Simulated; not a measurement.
**MoP: response to strain**

Aim: deform MoP (zz strain of +1 %) and compute stress, forces and field gradients with LAPW, PAW and all-electron datasets made for the crystal.

Computed with an electronic-structure code (DFT PBEsol, scalar-relativistic, unless a step's input says otherwise).

**1. Starting point**

Symmetry: P-6m2, No. 187, hexagonal system. Conventional cell: a = 3.223 Å, b = 3.223 Å, c = 3.191 Å, α = 90.00°, β = 90.00°, γ = 120.00°. Mo (site symmetry -6m2) has 6 P at 2.45 Å as nearest neighbours. P (site symmetry -6m2) is surrounded by 6 Mo at 2.45 Å.

As a file:

```cif
data_structure
_symmetry_space_group_name_H-M 'P 1'
_symmetry_Int_Tables_number 1
_cell_length_a 3.2230
_cell_length_b 3.2230
_cell_length_c 3.1910
_cell_angle_alpha 90.000
_cell_angle_beta 90.000
_cell_angle_gamma 120.000
_cell_volume 28.71
loop_
_atom_site_label
_atom_site_type_symbol
_atom_site_fract_x
_atom_site_fract_y
_atom_site_fract_z
_atom_site_occupancy
Mo1 Mo 0.00000 0.00000 0.00000 1
P1 P 0.33333 0.66667 0.50000 1
```

Atoms are numbered in the order of the input: Mo1, P2.

**2. The deformed structure**

Space group P-6m2 before, P-6m2 after.

**3. All-electron LAPW**

input.yaml reads:

```yaml
crystal:
  lattice:
    - [3.2230000535, 0.0, 0.0]
    - [-1.6115000268, 2.7911999227, 0.0]
    - [0.0, 0.0, 3.22291]
  atoms:
    - { symbol: Mo, position: [0.0, 0.0, 0.0] }
    - { symbol: P, position: [0.3333333333, 0.6666666667, 0.5] }
kpoints:
  mp_grid: { grid: [15, 15, 13] }
  band_path:
    path:
      - [0.0, 0.0, 0.0]
      - [0.5, 0.0, 0.0]
      - [0.3333333333, 0.3333333333, 0.0]
      - [0.0, 0.0, 0.0]
      - [0.0, 0.0, 0.5]
      - [0.5, 0.0, 0.5]
      - [0.3333333333, 0.3333333333, 0.5]
      - [0.0, 0.0, 0.5]
      - [0.5, 0.0, 0.5]
    npoints: 5
scf:
  occupations: { method: fermi_dirac, width: 0.08 }
hamiltonian:
  xc: pbesol
  pseudopotentials: { kind: all_electron, lapw: { basis_error: 0.00025 } }
output:
  forces: true
  stress: true
  eigenvalues: true
```

Command:

```console
$ dft run input.yaml --threads 1 --pin off --max-ram 3072MiB --backend cpu --events-out ev --progress --plain --runs-dir out
```

Log:

```text
LAPW: plane waves up to 8.795 Å⁻¹, error target 2.5e-4 eV per atom; small_component_spin mean_spin; P in spheres of 1.110 Å, 13 of its electrons in bands, Dirac shells []; Mo in spheres of 1.351 Å, 30 of its electrons in bands, Dirac shells []
Engine: dft
Pseudopotentials: kind: all_electron
Pseudopotential: Mo, LAPW, valence charge 30, Koelling and Harmon's equation, gaussian nucleus
Pseudopotential: P, LAPW, valence charge 13, Koelling and Harmon's equation, gaussian nucleus
Functional definition: PBEsol
  exchange = pbesol_x
  correlation = pbesol_c
Crystal: 2 atoms, lattice volume = 28.993 Å³
Basis set: ecut = 294.685047005253 eV, 339 PW (Γ), exchange–correlation at level 2
Bands: 26, of which v1, the nominal top of the filled ones, is band 22 counted from 1 (21 counted from 0)
Symmetry: 12 space group operations
Space group: P-6m2 (ITA 187), of the structure as read, at distance tolerance 3.1e-5 Å
k-points: 189 of 2925 (time reversal used)
Non-local potential: Mo, projectors of the file, none
Non-local potential: P, projectors of the file, none
Initial density: superposition of atomic densities (chi_scale 0.1, normalization cell, long waves kept (reshape's long-wave potential 0.00 eV rms))
Initial wavefunctions: plane waves of lowest kinetic energy (no species holds an atomic orbital)
Functional: x = pbesol(κ = 0.804, μ = 0.12345679012345678), c = pbesol(β = 0.046)
iter 1 solved again at ethr=3.76e-3 eV; its pass at ethr=1.00e-1 eV (dr2=1.62e0 eV) is discarded
SCF iter   1: F=—  HF=-119415.167668 eV  |F-HF|=—  |Δ(HF+E_count)|=         —  Δρ=6.56e-2  dr2=1.62e0  ethr=3.76e-3  ⟨swp⟩=2.0  Hψ=31293  notcnv=0
preconditioner: auto → none  [metal: Δε(μ)=0.039 eV  Ē_g=9.178 eV  σ=0.080 eV  W_gap=0.12  n_scr=8 (ndim 8)  ℏωp=22.9 eV  f_vac=0.000  D(μ)=0.90/eV (n_scr^D=8)  sad-step TF]
iter 2 solved again at ethr=1.66e-4 eV; its pass at ethr=3.76e-3 eV (dr2=7.12e-2 eV) is discarded
SCF iter   2: F=—  HF=-119414.247066 eV  |F-HF|=—  |Δ(HF+E_count)|=   9.21e-1  Δρ=1.80e-2  dr2=7.14e-2  ethr=1.66e-4  ⟨swp⟩=2.0  Hψ=24935  notcnv=0
SCF iter   3: F=—  HF=-119414.181402 eV  |F-HF|=—  |Δ(HF+E_count)|=   6.57e-2  Δρ=1.09e-2  dr2=2.21e-2  ethr=1.66e-4  ⟨swp⟩=2.0  Hψ=15064  notcnv=0
SCF iter   4: F=—  HF=-119414.177310 eV  |F-HF|=—  |Δ(HF+E_count)|=         —  Δρ=1.24e-3  dr2=6.67e-4  ethr=5.15e-5  ⟨swp⟩=2.0  Hψ=14351  notcnv=0
the basis was enlarged: its passes take 931.5 KiB over the memory plan, 1 of 1 planned eigensolver slots
SCF iter   5: F=—  HF=-119414.176727 eV  |F-HF|=—  |Δ(HF+E_count)|=   5.82e-4  Δρ=2.17e-4  dr2=1.47e-5  ethr=1.55e-6  ⟨swp⟩=2.0  Hψ=14341  notcnv=0
SCF iter   6: F=—  HF=-119414.176722 eV  |F-HF|=—  |Δ(HF+E_count)|=   5.80e-6  Δρ=3.56e-5  dr2=3.46e-7  ethr=3.41e-8  ⟨swp⟩=2.1  Hψ=14349  notcnv=0
SCF iter   7: F=-119414.176721 eV  HF=-119414.176721 eV  |F-HF|=1.38e-9  |Δ(HF+E_count)|=   1.74e-7  Δρ=4.12e-6  dr2=4.16e-9  ethr=8.04e-10  ⟨swp⟩=2.2  Hψ=14383  notcnv=0
SCF 1 converged in 7 iterations: F = -119414.176721 eV  dr2 = 4.16e-9
NSCF: frozen V_eff on 41 k-points
SCF converged after 7 iterations
Free energy (F): -119414.176721 eV
Harris-Foulkes:  -119414.176721 eV  (|F-HF|=1.38e-9)
Internal energy: -119414.158149 eV  (E = F + TS)
E sigma→0 (E₀):  -119414.167435 eV
Entropy (-TS):   -0.018572 eV (-9.286 meV/atom)
Fermi energy:    18.897951 eV
--- Per-component energies (eV) ---
  E_band       = -5061.894919
  E_kinetic    = 123429.910423
  E_xc         = -3929.594330
  E_electrostatic = -238914.474242  (all electrons and nuclei)
  E_smearing   = -0.018572  (= −TS)
  E_closure    = 0.000000  (closes the sum)
  E_atoms      = -119395.156715  (free atoms, spherical and without spin; not in F)
  Σ components = -119414.176721   (vs F -119414.176721, Δ=0.00e0)
  Basis errors (estimates in eV, not in F): energy 8.7e-5 per atom: plane waves 7.7e-5 (4.3e-5 summed), levels above the bands 8.0e-34, relativity 8.6e-9, radial functions 9.8e-6, core shells 2.2e-7; eigenvalues (radial functions only) 4.2e-7; not estimated: angular momenta, meshes, grids; target (lapw.basis_error) 2.5e-4; muffin-tin radii P 1.110 Å, Mo 1.351 Å
--- Forces (eV/Å), atoms counted from 1 ---
  atom   1  Mo    -0.00000000    -0.00000000     0.00000000
  atom   2  P      0.00000000     0.00000000     0.00000000
  max |Σ_I F_I| component: 8.79e-17 eV/Å
--- Stress (GPa, compression-positive) ---
       -4.707078      -0.000000       0.000000
       -0.000000      -4.707078       0.000000
        0.000000       0.000000      -9.094709
  P = ⅓ Tr σ = -6.1696 GPa (-61.696 kbar)
--- Band table (eV; the first three rows and the last of 189) ---
  k-point 0: bands = ["-356.7993", "-356.7601", "-356.7601", "-198.9667", "-198.9312", "-198.9312", "-198.9162", "-198.9162", "-149.6013", "-100.3495", "-100.3495", "-100.3370", "-42.2225", "-16.4049", "-16.1789", "-16.1789", "5.0358", "14.7297", "15.6874", "15.6874", "18.0708", "19.1572", "19.1572", "22.9843", "22.9843", "24.4311"]
  k-point 1: bands = ["-356.7993", "-356.7601", "-356.7601", "-198.9667", "-198.9312", "-198.9312", "-198.9162", "-198.9162", "-149.6013", "-100.3495", "-100.3495", "-100.3370", "-42.2215", "-16.4208", "-16.1776", "-16.1776", "5.1299", "14.6057", "15.7313", "15.7313", "18.0314", "18.9211", "18.9211", "23.1688", "23.1688", "24.5157"]
  k-point 2: bands = ["-356.7993", "-356.7601", "-356.7601", "-198.9667", "-198.9312", "-198.9312", "-198.9162", "-198.9162", "-149.6013", "-100.3495", "-100.3495", "-100.3370", "-42.2186", "-16.4646", "-16.1739", "-16.1739", "5.4044", "14.1848", "15.8560", "15.8560", "18.0667", "18.3971", "18.3971", "23.3957", "23.3957", "24.7449"]
  k-point 188: bands = ["-356.7993", "-356.7601", "-356.7601", "-198.9667", "-198.9312", "-198.9312", "-198.9162", "-198.9162", "-149.6013", "-100.3495", "-100.3495", "-100.3371", "-42.1690", "-16.5865", "-16.3947", "-16.3662", "8.1449", "12.0964", "13.2838", "15.5493", "17.5487", "20.3780", "22.1168", "23.1039", "23.1205", "23.5494"]
```

Wall time 31 s (1 thread of Intel Xeon 6975P-C (Granite Rapids), shared host); peak memory 0.62 GiB.

Result: pressure -6.17 GPa; no gap.

**4. Frozen-core PAW**

input.yaml reads:

```yaml
crystal:
  lattice:
    - [3.2230000535, 0.0, 0.0]
    - [-1.6115000268, 2.7911999227, 0.0]
    - [0.0, 0.0, 3.22291]
  atoms:
    - { symbol: Mo, position: [0.0, 0.0, 0.0] }
    - { symbol: P, position: [0.3333333333, 0.6666666667, 0.5] }
kpoints:
  mp_grid: { grid: [15, 15, 13] }
scf:
  occupations: { method: fermi_dirac, width: 0.08 }
hamiltonian:
  xc: pbesol
  pseudopotentials: { kind: paw }
output:
  forces: true
  stress: true
  eigenvalues: true
  efg: { contact_densities: true }
  write_density: true
  write_potential: true
  elf: true
  volumetric_format: npy
```

Command:

```console
$ dft run input.yaml --threads 1 --pin off --max-ram 3072MiB --backend cpu --events-out ev --progress --plain --runs-dir out
```

Log:

```text
Mo: output.efg is read without spin–orbit coupling, which moves field gradients at and beside such atoms by some per cent and up to a factor of two; PAW files take it under magnetization.noncollinear and magnetization.spin_orbit
[... 1 set-up line as earlier in the session ...]
Pseudopotentials: kind: paw
Pseudopotential: Mo, paw, valence charge 14, recommended cutoff 420 eV (normal)
Pseudopotential: P, paw, valence charge 5, recommended cutoff 420 eV (normal)
[... 3 set-up lines as earlier in the session ...]
Crystal: 2 atoms, lattice volume = 28.993 Å³
Basis set: ecut = 420 eV, 587 PW (Γ), exchange–correlation on 48×48×48 points (8 copies of the dense FFT grid, shifted against one another)
Bands: 14, of which v1, the nominal top of the filled ones, is band 10 counted from 1 (9 counted from 0)
[... 2 set-up lines as earlier in the session ...]
k-points: 189 of 2925 (time reversal used)
Non-local potential: Mo, projectors of the file, l = 0: 3, l = 1: 2, l = 2: 2, l = 3: 1
Non-local potential: P, projectors of the file, l = 0: 2, l = 1: 2, l = 2: 2
PAW form: soft (Blöchl's): semilocal exchange-correlation on the pseudo side does not see the compensation charge
PAW frozen core: Mo, regenerated for the run's functional, and the local potential with it (the file was generated under x = pbe(κ = 0.804, μ = 0.2195149727645171), c = pbe(β = 0.06672455060314922))
PAW frozen core: P, regenerated for the run's functional, and the local potential with it (the file was generated under x = pbe(κ = 0.804, μ = 0.2195149727645171), c = pbe(β = 0.06672455060314922))
PAW one-centre angular grid: Mo, 590 points (default); XC on 64 Gauss nodes
PAW one-centre angular grid: P, 110 points (default); XC on 64 Gauss nodes
Initial density: superposition of atomic densities (neutral atoms: chi_scale 0, normalization atom), corrected by the library's trained network
Initial wavefunctions: pseudopotential atomic-orbital guess
[... 1 set-up line as earlier in the session ...]
SCF iter   1: F=—  HF=-5639.026700 eV  |F-HF|=—  |Δ(HF+E_count)|=         —  Δρ=7.21e-3  dr2=6.02e-3  ethr=1.77e-3  ⟨swp⟩=5.1  Hψ=15569  notcnv=0
preconditioner: auto → none  [metal: Δε(μ)=0.008 eV  Ē_g=8.737 eV  σ=0.080 eV  W_gap=0.03  n_scr=8 (ndim 8)  ℏωp=22.9 eV  f_vac=0.000  D(μ)=0.89/eV (n_scr^D=8)  sad-step TF]
SCF iter   2: F=—  HF=-5639.026666 eV  |F-HF|=—  |Δ(HF+E_count)|=   3.39e-5  Δρ=4.17e-3  dr2=2.16e-3  ethr=3.17e-5  ⟨swp⟩=1.1  Hψ=4181  notcnv=0
SCF iter   3: F=—  HF=-5639.026787 eV  |F-HF|=—  |Δ(HF+E_count)|=   1.21e-4  Δρ=2.03e-4  dr2=6.53e-6  ethr=1.14e-5  ⟨swp⟩=2.6  Hψ=4050  notcnv=0
SCF iter   4: F=—  HF=-5639.026785 eV  |F-HF|=—  |Δ(HF+E_count)|=   1.66e-6  Δρ=4.72e-5  dr2=5.23e-7  ethr=3.44e-8  ⟨swp⟩=2.5  Hψ=4493  notcnv=0
iter 5 did not close the SCF: its close was put off for the readings that it lacked (scf_convergence_deferred on its scf_iter line)
SCF iter   5: F=-5639.026785 eV  HF=-5639.026785 eV  |F-HF|=1.11e-8  |Δ(HF+E_count)|=   1.53e-7  Δρ=8.09e-6  dr2=1.75e-8  ethr=2.76e-9  ⟨swp⟩=2.3  Hψ=4319  notcnv=0
SCF iter   6: F=-5639.026785 eV  HF=-5639.026785 eV  |F-HF|=2.36e-11  |Δ(HF+E_count)|=   5.04e-9  Δρ=1.37e-6  dr2=2.83e-10  ethr=9.23e-11  ⟨swp⟩=5.0  Hψ=14400  notcnv=0
SCF 1 converged in 6 iterations: F = -5639.026785 eV  dr2 = 2.83e-10
SCF converged after 6 iterations
Free energy (F): -5639.026785 eV
Harris-Foulkes:  -5639.026785 eV  (|F-HF|=2.36e-11)
Internal energy: -5639.008221 eV  (E = F + TS)
E sigma→0 (E₀):  -5639.017503 eV
Entropy (-TS):   -0.018564 eV (-9.282 meV/atom)
Fermi energy:    16.956520 eV
--- Per-component energies (eV) ---
  E_band       = -67.567118
  E_kinetic    = 516.259894
  E_local      = -1033.715075  (includes V_loc(G=0)·N_el)
  E_nonlocal   = 178.253311
  E_hartree    = 358.358993
  E_xc         = -245.662462
  E_vxc        = -292.150316  (∫ρ·V_xc dr)
  E_paw        = -3698.107366  (= ΣΔE_a)
  E_vpaw       = -152.932508  (= ΣTr[D̂ρ^β])
  E_aug_tail   = 0.000049  (compensation charges beyond the density's cutoff)
  E_ewald      = -1714.650961
  E_core_change = 0.255395  (= ΣΔE_core)
  E_smearing   = -0.018564  (= −TS)
  E_closure    = 0.000000  (closes the sum)
  Σ components = -5639.026785   (vs F -5639.026785, Δ=0.00e0)
--- Forces (eV/Å), atoms counted from 1 ---
  atom   1  Mo    -0.00000000    -0.00000000     0.00000000
  atom   2  P      0.00000000    -0.00000000     0.00000000
  max |Σ_I F_I| component: 3.33e-16 eV/Å
--- Stress (GPa, compression-positive) ---
       -4.730933      -0.000000       0.000000
        0.000000      -4.730933       0.000000
        0.000000       0.000000      -9.133074
  P = ⅓ Tr σ = -6.1983 GPa (-61.983 kbar)
--- PAW observables at the nuclei: V_zz in 10²¹ V/m², potentials from the cell's mean, atoms counted from 1 ---
  atom   1  Mo V_zz =    +0.990494   η = 0.0000   by run symmetry: allowed
            electrostatic potential = -6358.178104 V   contact ρ = 594295.990553 e/Å³
  atom   2  P  V_zz =    -0.743430   η = 0.0000   by run symmetry: allowed
            electrostatic potential = -1503.531994 V   contact ρ = 15960.261800 e/Å³
--- Band table (eV; the first three rows and the last of 189) ---
  k-point 0: bands = ["-44.1651", "-18.3529", "-18.1238", "-18.1238", "3.0949", "12.7879", "13.7459", "13.7459", "16.1311", "17.2141", "17.2141", "21.0427", "21.0427", "22.4930"]
  k-point 1: bands = ["-44.1641", "-18.3687", "-18.1225", "-18.1225", "3.1890", "12.6641", "13.7899", "13.7899", "16.0916", "16.9784", "16.9784", "21.2266", "21.2266", "22.5776"]
  k-point 2: bands = ["-44.1613", "-18.4123", "-18.1188", "-18.1188", "3.4633", "12.2435", "13.9147", "13.9147", "16.1264", "16.4551", "16.4551", "21.4528", "21.4528", "22.8064"]
  k-point 188: bands = ["-44.1123", "-18.5346", "-18.3395", "-18.3111", "6.2064", "10.1555", "11.3431", "13.6070", "15.6073", "18.4346", "20.1749", "21.1622", "21.1802", "21.6065"]
```

Wall time 4.9 s (1 thread of Intel Xeon 6975P-C (Granite Rapids), shared host); peak memory 0.45 GiB.

Result: pressure -6.20 GPa; no gap; Vzz Mo1 0.99 (η = 0.00), P2 -0.74 (η = 0.00) (10²¹ V/m²).

Density in a lattice plane of the grid's cell (edges 3.22 and 3.22 Å, at 0.667 of the third edge), which holds P.

Ten even steps from ' ' (0.08 e/Å³) to '@' (0.90 e/Å³):
```
++----::::::::::::::::::::::::--==++##%%@@%%##**
==----::::::::::::::::::::::----==++****####**++
==--------------------------------====++++++++==
------======++++++++++======--------------------
----==++++**************++++==------::::::::::--
--==++**##################**++==--::::::::::::::
--==++########**++****######++==--::::......::::
--==**####**==--::--==**####**==--::::......::::
--++**##**==::..  ..::==**##**++--::::......::::
--++**##**==::      ..==**##**++--::::......::::
--++**##**==::..  ..::==**##**++--::::......::::
--==**####**==--::--==**####**==--::::......::::
--==++########**++****######++==--::::......::::
--==++**##################**++==--::::::::::::::
----==++++**************++++==------::::::::::--
------======++++++++++======--------------------
==--------------------------------====++++++++==
==----::::::::::::::::::::::----==++****####**++
++----::::::::::::::::::::::::--==++##%%@@%%##**
++==--::::..............::::::--==**##@@@@@@%%**
```
Columns run along the first of these edges and rows up along the second, over one cell in 24 and 20 even steps from the bottom left corner. Atoms in the plane (fractional): P at (0.33, 0.50).

ELF in the same plane.

Ten even steps from ' ' (0.00) to '@' (0.77):
```
::::::::::--------------::::::::::----======----
::::----==================----::::::------------
----==++++****************++==----::::::--------
--==**####%%%%%%%%%%%%%%####**==--::::::::::::--
==**##%%@@@@@@@@@@@@@@@@@@%%##**==--::::::::::--
**##@@@@@@@@%%%%##%%%%@@@@@@@@##**==--::::::--==
##%%@@@@@@%%**==--==++%%@@@@@@%%##++--::::::--++
%%@@@@@@##++::    ..::++##@@@@@@##**==--::--==**
%%@@@@%%**--          ::++%%@@@@%%**==------==**
%%@@@@%%++::          ::++%%@@@@%%**++------++**
%%@@@@%%**--          ::++%%@@@@%%**==------==**
%%@@@@@@##++::    ..::++##@@@@@@##**==--::--==**
##%%@@@@@@%%**==--==++%%@@@@@@%%##++--::::::--++
**##@@@@@@@@%%%%##%%%%@@@@@@@@##**==--::::::--==
==**##%%@@@@@@@@@@@@@@@@@@%%##**==--::::::::::--
--==**####%%%%%%%%%%%%%%####**==--::::::::::::--
----==++++****************++==----::::::--------
::::----==================----::::::------------
::::::::::--------------::::::::::----======----
::::::::::::::::::::::::::::::::::----========--
```
Columns run along the first of these edges and rows up along the second, over one cell in 24 and 20 even steps from the bottom left corner. Atoms in the plane (fractional): P at (0.33, 0.50).

Both are smooth fields of the valence electrons: close to the nuclei they are not physical.

Outside the cores ELF peaks at 0.82 beside P, off the lines to its neighbours, 0.9 Å from P; 0.81 on the P–Mo line, 0.9 Å from P.

(Continued in part 2 of 2.)
